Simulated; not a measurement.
# SrCaZrTiO6: bonding charge in real space

For SrCaZrTiO6 at its listed geometry, this session asks how the density differs from that of free atoms, which states sit where, how the density follows a moved atom, how compression changes the bonding charge and how charge passes between sublattices.

Computed with an electronic-structure code (DFT PBE, scalar-relativistic, plane waves, PAW, unless a step's input says otherwise).

## (1) Starting point

It takes space group F-43m (No. 216, cubic). Conventional cell: a = 8.095 Å, b = 8.095 Å, c = 8.095 Å, α = 90.00°, β = 90.00°, γ = 90.00°. Sr (site symmetry -43m) is surrounded by 12 O at 2.86 Å. Around Ca (site symmetry -43m) lie 12 O at 2.86 Å. Zr (site symmetry -43m) has 6 O at 2.09 Å as nearest neighbours. Ti (site symmetry -43m) is surrounded by 6 O at 1.96 Å. O (site symmetry 2mm) has 1 Ti at 1.96 Å and 1 Zr at 2.09 Å as nearest neighbours.

As a file:

```xyz
10
Lattice="0.0000 4.0474 4.0474 4.0474 0.0000 4.0474 4.0474 4.0474 0.0000" Properties=species:S:1:pos:R:3 pbc="T T T"
Sr    2.0237    2.0237    2.0237
Ca    6.0712    6.0712    6.0712
Zr    4.0474    4.0474    4.0474
Ti    0.0000    0.0000    0.0000
O     1.9601    4.0474    4.0474
O     6.1348    4.0474    4.0474
O     4.0474    4.0474    6.1348
O     4.0474    4.0474    1.9601
O     4.0474    1.9601    4.0474
O     4.0474    6.1348    4.0474
```

The structure comes from the Materials Project (structure only).

## (2) The base run

input.yaml

```yaml
crystal:
  lattice:
    - [0.0, 4.04743623, 4.04743623]
    - [4.04743623, 0.0, 4.04743623]
    - [4.04743623, 4.04743623, 0.0]
  atoms:
    - { symbol: Sr, position: [0.25, 0.25, 0.25] }
    - { symbol: Ca, position: [0.75, 0.75, 0.75] }
    - { symbol: Zr, position: [0.5, 0.5, 0.5] }
    - { symbol: Ti, position: [0.0, 0.0, 0.0] }
    - { symbol: O, position: [0.75785856, 0.24214144, 0.24214144] }
    - { symbol: O, position: [0.24214144, 0.75785856, 0.75785856] }
    - { symbol: O, position: [0.75785856, 0.75785856, 0.24214144] }
    - { symbol: O, position: [0.24214144, 0.24214144, 0.75785856] }
    - { symbol: O, position: [0.24214144, 0.75785856, 0.24214144] }
    - { symbol: O, position: [0.75785856, 0.24214144, 0.75785856] }
basis:
  ecutwfc: 420
  fft_grid_basis: typed
kpoints:
  mp_grid: { grid: [6, 6, 6] }
hamiltonian:
  xc: pbe
scf:
  occupations: { method: gaussian, width: 0.05 }
output:
  forces: true
  stress: true
  eigenvalues: true
  bader: true
  write_density: true
  volumetric_format: npy
  elf: true
```

Run with:

```
$ dft run input.yaml --threads 2 --pin off --max-ram 4096MiB --backend cpu --events-out ev --progress --plain --runs-dir out
```

Output, cut to the lines that bear on the results:

```text
Warning: RAYON_NUM_THREADS=2 ignored (pool sized by the plan → 2); use --threads N
[...]
Pseudopotentials: kind: paw
Pseudopotential: Sr, paw, valence charge 10, recommended cutoff 420 eV (normal), Sr.paw
Pseudopotential: Ca, paw, valence charge 10, recommended cutoff 420 eV (normal), Ca.paw
Pseudopotential: Zr, paw, valence charge 12, recommended cutoff 420 eV (normal), Zr.paw
Pseudopotential: Ti, paw, valence charge 12, recommended cutoff 420 eV (normal), Ti.paw
Pseudopotential: O, paw, valence charge 6, recommended cutoff 420 eV (normal), O.paw
Functional definition: PBE
[...]
Crystal: 10 atoms, lattice volume = 132.608 Å³
Basis set: ecut = 420 eV, 2637 PW (Γ), exchange–correlation on 80×80×80 points (8 copies of the dense FFT grid, shifted against one another)
Bands: 50, of which v1, the nominal top of the filled ones, is band 40 counted from 1 (39 counted from 0)
Symmetry: 24 space group operations
Space group: F-43m (ITA 216), of the structure as read, at distance tolerance 5.1e-5 Å
k-points: 16 of 216 (time reversal used)
[...]
SCF iter   1: F=—  HF=-15465.763021 eV  |F-HF|=—  |Δ(HF+E_count)|=         —  Δρ=1.98e-3  dr2=7.81e-3  ethr=1.77e-3  ⟨swp⟩=9.9  Hψ=4126  notcnv=0  defer=9
[...]
SCF iter   6: F=-15465.765296 eV  HF=-15465.765296 eV  |F-HF|=3.09e-8  |Δ(HF+E_count)|=   6.81e-8  Δρ=4.54e-6  dr2=5.18e-8  ethr=1.25e-10  ⟨swp⟩=12.2  Hψ=4174  notcnv=0
[...]
SCF converged after 6 iterations
Free energy (F): -15465.765296 eV
[...]
E sigma→0 (E₀):  -15465.765296 eV
Fermi energy:    10.038937 eV
[...]
--- Forces (eV/Å), atoms counted from 1 ---
  atom   1  Sr    -0.00000000     0.00000000    -0.00000000
  atom   2  Ca     0.00000000    -0.00000000    -0.00000000
  atom   3  Zr     0.00000000    -0.00000000     0.00000000
  atom   4  Ti     0.00000000    -0.00000000     0.00000000
  atom   5  O      0.21885581     0.00000000    -0.00000000
  atom   6  O     -0.21885581    -0.00000000     0.00000000
  atom   7  O      0.00000000    -0.00000000    -0.21885581
  atom   8  O     -0.00000000     0.00000000     0.21885581
[...]
--- Stress (GPa, compression-positive) ---
       -2.096723      -0.000000      -0.000000
       -0.000000      -2.096723       0.000000
       -0.000000       0.000000      -2.096723
  P = ⅓ Tr σ = -2.0967 GPa (-20.967 kbar)
--- Band table (eV; the first three rows and the last of 16) ---
[...]
--- Bader charges: 10 sites ---
  site symbol  charge [e]  shift [e]
     0     Sr      1.6027     0.0000
     1     Ca      1.6205     0.0000
     2     Zr      2.5271     0.0010
     3     Ti      2.2754     0.0039
     4      O     -1.3376     0.0008
     5      O     -1.3376     0.0008
     6      O     -1.3376     0.0008
     7      O     -1.3376     0.0008
     8      O     -1.3376     0.0008
     9      O     -1.3376     0.0008
  estimated error of the sums over rays = 4.8e-4 e
```

It took 42 s on 2 threads of Arm Neoverse V1, shared host; peak memory 0.46 GiB.

## (3) Density, ELF and deformation density

Axes a, b and c in the maps are those of this run's conventional cell (a, b, c = 8.095, 8.095, 8.095 Å).

Density in a lattice plane of the grid's cell (edges 8.09 and 8.09 Å, at 0.000 of the third edge), which holds Zr and Ti and O.

Values in e/Å³, 12 rows by 12 columns:
```
 2.54  0.42  0.52  1.33  0.39  0.69  2.47  0.69  0.39  1.33  0.52  0.42
 2.14  0.52  0.09  0.09  0.09  0.39  1.26  0.39  0.09  0.09  0.09  0.52
 7.45  1.33  0.09  0.03  0.09  1.33  7.45  1.33  0.09  0.03  0.09  1.33
 1.26  0.39  0.09  0.09  0.09  0.52  2.15  0.52  0.09  0.09  0.09  0.39
 2.47  0.69  0.39  1.33  0.52  0.42  2.54  0.42  0.52  1.33  0.39  0.69
 2.62  2.47  1.26  7.45  2.14  2.54 10.02  2.54  2.15  7.45  1.26  2.47
 2.47  0.69  0.39  1.33  0.52  0.42  2.54  0.42  0.52  1.33  0.39  0.69
 1.26  0.39  0.09  0.09  0.09  0.52  2.14  0.52  0.09  0.09  0.09  0.39
 7.45  1.33  0.09  0.03  0.09  1.33  7.45  1.33  0.09  0.03  0.09  1.33
 2.15  0.52  0.09  0.09  0.09  0.39  1.26  0.39  0.09  0.09  0.09  0.52
 2.54  0.42  0.52  1.33  0.39  0.69  2.47  0.69  0.39  1.33  0.52  0.42
10.02  2.54  2.15  7.45  1.26  2.47  2.62  2.47  1.26  7.45  2.14  2.54
```
Columns run along the first of these edges and rows up along the second, over one cell in 12 and 12 even steps from the bottom left corner. Atoms in the plane (fractional): Zr at (0.00, 0.50), Zr at (0.50, 0.00), Ti at (0.00, 0.00), Ti at (0.50, 0.50), O at (0.24, 0.00), O at (0.74, 0.50), O at (0.26, 0.50), O at (0.76, 0.00), O at (0.00, 0.24), O at (0.50, 0.74), O at (0.00, 0.76), O at (0.50, 0.26).

ELF in the same plane.

Ten even steps from ' ' (0.00) to '@' (0.82):
```
**##==--@@@@%%@@##::%%@@##@@%%::##@@%%@@@@--==##
==::  ..++%%@@%%==..::++##++::..==%%@@%%++..  ::
%%%%++....::==::....--==++==--....::==::....++%%
%%@@@@++..      ..++@@@@@@@@@@++..      ..++@@@@
--%%@@##::      ::##@@%%--%%@@##::      ::##@@%%
@@@@@@++..      ..++@@@@%%@@@@++..      ..++@@@@
++==--....::==::....++%%%%%%++....::==::....--==
##++::..==%%@@%%++..  ::==::  ..++%%@@%%==..::++
##@@%%::##@@%%@@@@--==##**##==--@@@@%%@@##::%%@@
  **@@--%%%%--**@@--**==  ==**--@@**--%%%%--@@**
##@@%%::##@@%%@@@@--==##**##==--@@@@%%@@##::%%@@
##++::..==%%@@%%++..  ::==::  ..++%%@@%%==..::++
++==--....::==::....++%%%%%%++....::==::....--==
@@@@@@++..      ..++@@@@%%@@@@++..      ..++@@@@
--%%@@##::      ::##@@%%--%%@@##::      ::##@@%%
%%@@@@++..      ..++@@@@@@@@@@++..      ..++@@@@
%%%%++....::==::....--==++==--....::==::....++%%
==::  ..++%%@@%%==..::++##++::..==%%@@%%++..  ::
**##==--@@@@%%@@##::%%@@##@@%%::##@@%%@@@@--==##
  ==**--@@**--%%%%--@@**  **@@--%%%%--**@@--**==
```
Columns run along the first of these edges and rows up along the second, over one cell in 24 and 20 even steps from the bottom left corner. Atoms in the plane (fractional): Zr at (0.00, 0.50), Zr at (0.50, 0.00), Ti at (0.00, 0.00), Ti at (0.50, 0.50), O at (0.24, 0.00), O at (0.74, 0.50), O at (0.26, 0.50), O at (0.76, 0.00), O at (0.00, 0.24), O at (0.50, 0.74), O at (0.00, 0.76), O at (0.50, 0.26).

Both are smooth fields of the valence electrons: close to the nuclei they are not physical.

The highest ELF values outside the cores: 0.84 in the shell around O, 0.6 Å from O.

The reference for the deformation density is the superposition of neutral spherical atoms (taken from a run stopped after its first cycle, not shown).

Deformation density: the crystal less neutral atoms. These are valence pseudo-densities (PAW): inside the atomic spheres they are not the true ones.

Deformation density in a lattice plane of the grid's cell (edges 5.72 and 5.72 Å, at 0.242 of the third edge), which holds Sr and O.

Values in 10⁻³ e/Å³, 12 rows by 12 columns:
```
 -22.35   63.56   79.83   50.47   -2.34  -29.41   -8.57   43.74   75.45   71.80   -8.22  -68.63
 -22.20  126.19  173.10  118.35   81.87   -9.33  -16.50   71.50  126.54  152.86  143.52   -8.22
 -20.52   56.29  156.47   -5.83  179.48   52.13  -34.84   39.40  179.45   -4.25  152.86   71.80
  -7.90  -10.35   67.33  119.59  179.63   98.36  -38.20  -41.63   86.51  179.45  126.54   75.45
  -5.50  -29.26   -7.84   41.72   72.59   42.06  -38.78  -79.51  -41.63   39.40   71.50   43.74
 -15.76  -23.91  -24.24  -16.38   -8.65  -15.50  -34.54  -38.78  -38.20  -34.84  -16.50   -8.57
 -24.28   -3.33    3.26   -1.11  -21.40  -30.32  -15.50   42.06   98.36   52.13   -9.33  -29.41
 -23.61    4.34   -8.32  -16.15    4.96  -21.40   -8.65   72.59  179.63  179.48   81.87   -2.34
 -14.18   -4.07   -9.54 -110.10  -16.15   -1.11  -16.38   41.72  119.59   -5.83  118.35   50.47
  -4.96  -24.20   -0.11   -9.54   -8.32    3.26  -24.24   -7.84   67.33  156.47  173.10   79.83
  -9.12  -29.33  -24.20   -4.07    4.34   -3.33  -23.91  -29.26  -10.35   56.29  126.19   63.56
 -22.85   -9.12   -4.96  -14.18  -23.61  -24.28  -15.76   -5.50   -7.90  -20.52  -22.20  -22.35
```
Columns run along the first of these edges and rows up along the second, over one cell in 12 and 12 even steps from the bottom left corner. Atoms in the plane (fractional): Sr at (0.25, 0.25), O at (0.76, 0.24), O at (0.24, 0.76), O at (0.76, 0.76).

O–Ti (1.96 Å): Δρ is +0.11 e/Å³ at the midpoint. O–Zr (2.09 Å): Δρ is +0.05 e/Å³ at the midpoint. Ca–O (2.86 Å): Δρ is −0.02 e/Å³ at the midpoint, so little bond charge builds up halfway. Outside the cores the largest gain is 0.25 e/Å³, at the edge of the O core regions, and the largest loss 0.09 e/Å³, at the edge of the Zr core regions. In all about 0.28 e an atom is rearranged against the free atoms. Bader charges: Sr +1.60, Ca +1.62, Zr +2.53, Ti +2.27 and O −1.34 e.

## (4) Energy-resolved densities and projections

The windows are set from the levels of the base run, in eV from its Fermi level.

input.yaml, as its differences from that of step 2:

```diff
@@ -25,9 +25,28 @@
   occupations: { method: gaussian, width: 0.05 }
+  n_extra_bands: 10
 output:
   forces: true
-  stress: true
+  stress: false
   eigenvalues: true
-  bader: true
-  write_density: true
+  bader: false
+  write_density: false
   volumetric_format: npy
-  elf: true
+  band_densities:
+    - { e_range: [-1.82, -1.21] }
+    - { e_range: [1.21, 1.82] }
+    - { e_range: [-5.56, -4.1] }
+    - { e_range: [-4.1, -2.66] }
+    - { e_range: [1.19, 2.67] }
+    - { e_range: [-5.57, -1.19] }
+    - { e_range: [-16.44, -15.93] }
+  dos:
+    e_range: [-30, 8]
+    de: 0.02
+    method: { smearing: { sigma: 0.03, scheme: gaussian } }
+    projected: { site_lists: { Ca: [Ca], O: [O], Sr: [Sr], Ti: [Ti], Zr: [Zr] } }
+checkpoint:
+  read: start.run
+  write: ck
+  compress: false
+  write_wavefunctions: false
+  write_every: 100000
```

Run with:

```
$ dft run input.yaml --threads 2 --pin off --max-ram 4096MiB --backend cpu --events-out ev --progress --plain --runs-dir out
```

Output, cut to the lines that bear on the results:

```text
Warning: RAYON_NUM_THREADS=2 ignored (pool sized by the plan → 2); use --threads N
scf.n_extra_bands = 10 over 40 filled bands (N_el = 80.0): the run solves 50 bands
[...]
[... 7 set-up lines as earlier in the session ...]
[...]
Crystal: 10 atoms, lattice volume = 132.608 Å³
Basis set: ecut = 420 eV, 2637 PW (Γ), exchange–correlation on 80×80×80 points (8 copies of the dense FFT grid, shifted against one another)
[...]
  atom   4  Ti     0.00000000    -0.00000000    -0.00000000
  atom   5  O      0.21881341     0.00000000    -0.00000000
  atom   6  O     -0.21881341    -0.00000000     0.00000000
  atom   7  O      0.00000000    -0.00000000    -0.21881341
  atom   8  O     -0.00000000     0.00000000     0.21881341
[...]
--- Band table (eV; the first three rows and the last of 16) ---
[...]
--- Band densities, each state counted as filled ---
  window                                       electrons  max residual (eV)  cut levels
  e_range: [-1.82, -1.21]                       3.342593             1.7e-6           0
  e_range: [1.21, 1.82]                         1.500000             1.5e-4           0
  e_range: [-5.56, -4.1]                       11.796296             2.1e-6           0
  e_range: [-4.1, -2.66]                       11.787037             2.2e-6           0
  e_range: [1.19, 2.67]                         6.000000             2.0e-4           0
  e_range: [-5.57, -1.19]                      36.000000             2.3e-6           0
  e_range: [-16.44, -15.93]                     6.000000             5.8e-7           0
```

Wall time 6.4 s (2 threads of Arm Neoverse V1, shared host); peak memory 0.45 GiB.

| window (eV from the valence-band maximum) | what it holds | electrons a cell | main Löwdin character |
| --- | --- | --- | --- |
| −15.2 to −14.7 eV | a separate group of bands (semicore or deep states) | 6.00 | Sr 4p (80 %) and O 2s (15 %) |
| −4.4 to 0.0 eV | the whole upper valence band | 36.00 | O 2p (85 %) |
| −4.3 to −2.9 eV | the lower third of the upper valence band | 11.80 | O 2p (75 %), Ti 3d (10 %) and Zr 4d (10 %) |
| −2.9 to −1.4 eV | the middle third of the upper valence band | 11.79 | O 2p (85 %) |
| −0.6 to 0.0 eV | the top of the valence band | 3.34 | O 2p (over 95 %) |
| +2.4 to +3.9 eV | a separate group of bands | 6.00 | Ti 3d (75 %), O 2p (15 %) and Zr 4d (10 %) |
| +2.4 to +3.0 eV | the bottom of the conduction band | 1.50 | Ti 3d (70 %) and Zr 4d (25 %) |

Density of the top of the valence band, scaled to one electron a cell, in a lattice plane of the grid's cell (edges 5.72 and 5.72 Å, at 0.242 of the third edge), which holds Sr and O.

Values in 10⁻³ per Å³, 12 rows by 12 columns:
```
  1   7.60  20.89  14.40   3.55   0.71   2.76  11.97  21.79   9.20   1.62   0.22
  0.96  11.60  76.04 117.34  20.12   2.25   1.63  15.06  98.48  90.64  14.90   1.62
  0.61   7.57  80.01 168.83  58.77   6.78   0.81   5.38  45.77 172.18  90.64   9.20
  2.10   1.89  20.47  99.84  51.61   8.57   1.24   1.12   7.75  45.77  98.48  21.79
  3.29   0.60   3.03  11.84  15.07   5.84   1.20   0.27   1.12   5.38  15.06  11.97
  1.77   0.65   0.57   1.67   2.75   1.75   0.77   1.20   1.24   0.81   1.63   2.76
  0.63   0.59   0.45   0.64   0.63   0.64   1.75   5.84   8.57   6.78   2.25   0.71
  0.73   0.47   0.60   0.55   0.49   0.63   2.75  15.07  51.61  58.77  20.12   3.55
  1.98   0.65   0.56   0.03   0.55   0.64   1.67  11.84  99.84 168.83 117.34  14.40
  3.30   0.63   0.44   0.56   0.60   0.45   0.57   3.03  20.47  80.01  76.04  20.89
  1.87   0.57   0.63   0.65   0.47   0.59   0.65   0.60   1.89   7.57  11.60   7.60
  0.60   1.87   3.30   1.98   0.73   0.63   1.77   3.29   2.10   0.61   0.96   1.00
```
Columns run along the first of these edges and rows up along the second, over one cell in 12 and 12 even steps from the bottom left corner. Atoms in the plane (fractional): Sr at (0.25, 0.25), O at (0.76, 0.24), O at (0.24, 0.76), O at (0.76, 0.76).

Projected on a minimal set of atomic orbitals (Löwdin), they are O 2p (over 95 %). In space (atomic cells sized by Bader volumes) the density divides as O over 95 %, Sr little, Ca little, Zr little and Ti little. It nearly vanishes midway along O–Ti contacts. It nearly vanishes midway along O–Zr contacts. The states are tightly held on the atoms.

## (5) Moving O5 by 0.10 Å

The shift is (0.014, 0.095, -0.027) Å; all periodic copies of the atom move with it.

input.yaml, as its differences from that of step 2:

```diff
@@ -10,3 +10,3 @@
     - { symbol: Ti, position: [0.0, 0.0, 0.0] }
-    - { symbol: O, position: [0.75785856, 0.24214144, 0.24214144] }
+    - { symbol: O, position: [0.7645069229, 0.2287247916, 0.2590037825] }
     - { symbol: O, position: [0.24214144, 0.75785856, 0.75785856] }
@@ -32,2 +32 @@
   volumetric_format: npy
-  elf: true
```

Run with:

```
$ dft run input.yaml --threads 2 --pin off --max-ram 4096MiB --backend cpu --events-out ev --progress --plain --runs-dir out
```

Output, cut to the lines that bear on the results:

```text
Warning: RAYON_NUM_THREADS=2 ignored (pool sized by the plan → 2); use --threads N
[...]
[... 7 set-up lines as earlier in the session ...]
[...]
Crystal: 10 atoms, lattice volume = 132.608 Å³
Basis set: ecut = 420 eV, 2637 PW (Γ), exchange–correlation on 80×80×80 points (8 copies of the dense FFT grid, shifted against one another)
Bands: 50, of which v1, the nominal top of the filled ones, is band 40 counted from 1 (39 counted from 0)
[...]
  atom   4  Ti     0.01397377     0.01306760    -0.00096339
  atom   5  O     -0.02809304    -0.25618539     0.02753410
  atom   6  O     -0.14231166     0.05204994    -0.01501851
  atom   7  O     -0.04553279    -0.04818484    -0.22925963
  atom   8  O      0.11080910    -0.04838142     0.09659334
[...]
--- Stress (GPa, compression-positive) ---
       -2.091018      -0.120496       0.030904
       -0.120496      -2.100513       0.027827
        0.030904       0.027827      -2.137028
  P = ⅓ Tr σ = -2.1095 GPa (-21.095 kbar)
--- Band table (eV; the first three rows and the last of 112) ---
[...]
--- Bader charges: 10 sites ---
  site symbol  charge [e]  shift [e]
     0     Sr      1.6025     0.0000
     1     Ca      1.6202     0.0000
     2     Zr      2.5274     0.0011
     3     Ti      2.2740     0.0039
     4      O     -1.3393     0.0008
     5      O     -1.3365     0.0008
     6      O     -1.3371     0.0008
     7      O     -1.3373     0.0008
     8      O     -1.3367     0.0008
     9      O     -1.3372     0.0008
  estimated error of the sums over rays = 4.6e-4 e
```

Run time: 81 s. Hardware: 2 threads of Arm Neoverse V1, shared host; peak memory 0.77 GiB.

Change of the density less the rigid motion of the neutral atom's own density.

About 0.10 e is rearranged in the cell. The largest gain outside the cores, 0.03 e/Å³, lies 0.8 Å from an O nucleus, and the largest loss, 0.04 e/Å³, at the edge of the O core regions.

The force on it changes by 0.29 eV/Å along the move, against it: a stiffness of about 2.9 eV/Å² for this sublattice shift.

(Part 1 of 2 ends here.)
